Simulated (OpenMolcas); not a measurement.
# AsF3 (arsenic trifluoride): HF/pcseg-1

Aim: the energy change on altering one bond length of AsF3 (arsenic trifluoride) at HF/pcseg-1, from 2 runs. 

The calculation is run with OpenMolcas 26.06.

**The experiment to reproduce.**

NIST CCCBDB quotes, for the gas: dipole moment 2.59 D.

How close the calculation comes is told below.

### 1 The molecule

AsF3: 4 atoms, total charge 0, spin state singlet. As SMILES, `F[As](F)F`. The shape is that of a PBE0-D4/def2-TZVP optimisation.

Bond lengths: F1–As2 1.715 Å, As2–F3 1.715 Å, As2–F4 1.715 Å. Angles: F1–As2–F3 95.9°, F1–As2–F4 95.9°, F3–As2–F4 95.9°.

### 2 The energy at HF/pcseg-1

Input file job.inp:

```
&GATEWAY
BASLIB=$CurrDir
COORD
4
bohr
F     -0.84257219     0.74755676     2.57503530
As    -0.87295898    -0.86405837    -0.23740629
F      2.27517356    -1.63637054    -0.21304772
F     -0.55966129     1.75287216    -2.12458129
BASIS=pcseg-1
GROUP=NoSym
&SEWARD
&SCF
PRORBITALS=0
```

The basis set pcseg-1 is read from a file made from the Basis Set Exchange's data (not shown).

Launch:

```sh
export MOLCAS_MEM=1860
pymolcas job.inp > job.log
```

Log (excerpt; [...] marks lines left out):

```text
--- Start Module: gateway ---
[...]
--- Stop Module: gateway /rc=_RC_ALL_IS_WELL_ ---
--- Start Module: seward ---
[...]
      Basis functions           69
--- Stop Module: seward /rc=_RC_ALL_IS_WELL_ ---
[...]
--- Start Module: scf ---
[...]
       Convergence after  10 Iterations
[...]
::    Total SCF energy                              -2532.1843305361
[...]
      Total spin, S                                     0.0000000000
[...]
      Total electronic charge=   60.000000
      Total            charge=   -0.000000
[...]
      Dipole Moment (debye):
      Origin of the operator (angstrom)=   -0.1958   -0.1938   -0.0533
                   X= -2.1312E+00               Y= -2.1096E+00               Z= -5.7968E-01           Total=  3.0542E+00
      Quadrupole Moment (debye*angstrom):
[...]
--- Stop Module: scf /rc=_RC_ALL_IS_WELL_ ---
[...]
```

Wall time 3.3 s (1 thread of Arm Neoverse V1, shared host); peak memory 0.41 GiB.

### 3 The distorted shape

Input file job.inp:

```
&gateway
  baslib = $CurrDir
  coord
  4
  bohr
  F     -0.87390007     0.48588449     2.76373769
  As    -0.90428686    -1.12573064    -0.04870391
  F      2.24384568    -1.89804281    -0.02434534
  F     -0.55966129     1.75287216    -2.12458129
  basis = pcseg-1
  group = NoSym

&seward

&scf
  prorbitals = 0
```

The basis set pcseg-1 is read from a file made from the Basis Set Exchange's data (not shown).

Launch:

```sh
export MOLCAS_MEM=1860
pymolcas job.inp > job.log
```

Log (excerpt; [...] marks lines left out):

```text
--- Start Module: gateway ---
[...]
--- Stop Module: gateway /rc=_RC_ALL_IS_WELL_ ---
--- Start Module: seward ---
[...]
      Basis functions           69
--- Stop Module: seward /rc=_RC_ALL_IS_WELL_ ---
[...]
--- Start Module: scf ---
[...]
       Convergence after  11 Iterations
[...]
::    Total SCF energy                              -2532.1733212356
[...]
      Total spin, S                                     0.0000000000
[...]
      Total electronic charge=   60.000000
      Total            charge=   -0.000000
[...]
      Dipole Moment (debye):
      Origin of the operator (angstrom)=   -0.2100   -0.3124    0.0322
                   X= -2.1926E+00               Y= -2.9263E+00               Z=  4.9931E-02           Total=  3.6570E+00
      Quadrupole Moment (debye*angstrom):
[...]
--- Stop Module: scf /rc=_RC_ALL_IS_WELL_ ---
[...]
```

It took 3.6 s on 1 thread of Arm Neoverse V1, shared host; peak memory 0.41 GiB.

### 4 Summary of results

Level: HF/pcseg-1.

| quantity | value |
| --- | --- |
| first shape: total energy | -2532.18433 Eh |
| first shape: dipole moment | 3.05 D |
| first shape: HOMO energy | -13.51 eV |
| first shape: LUMO energy | 2.48 eV |
| first shape: HOMO–LUMO gap | 15.99 eV |
| distorted shape: total energy | -2532.17332 Eh |
| distorted shape: dipole moment | 3.66 D |
| distorted shape: HOMO energy | -13.79 eV |
| distorted shape: LUMO energy | 1.68 eV |
| distorted shape: HOMO–LUMO gap | 15.47 eV |
| energy change with the As2–F4 bond stretched from 1.715 to 1.887 Å | 0.300 eV |

With the As2–F4 bond stretched from 1.715 to 1.887 Å the energy rises by 0.30 eV (28.9 kJ/mol). The first shape isn't relaxed at this level, so the change isn't measured from a minimum. Mulliken charges (first shape) run from -0.55 on F1 to +1.65 on As2; they depend strongly on the basis. Experiment gives 2.59 D for the dipole moment (NIST CCCBDB), so the computed value is 0.46 D (18 %) too high.
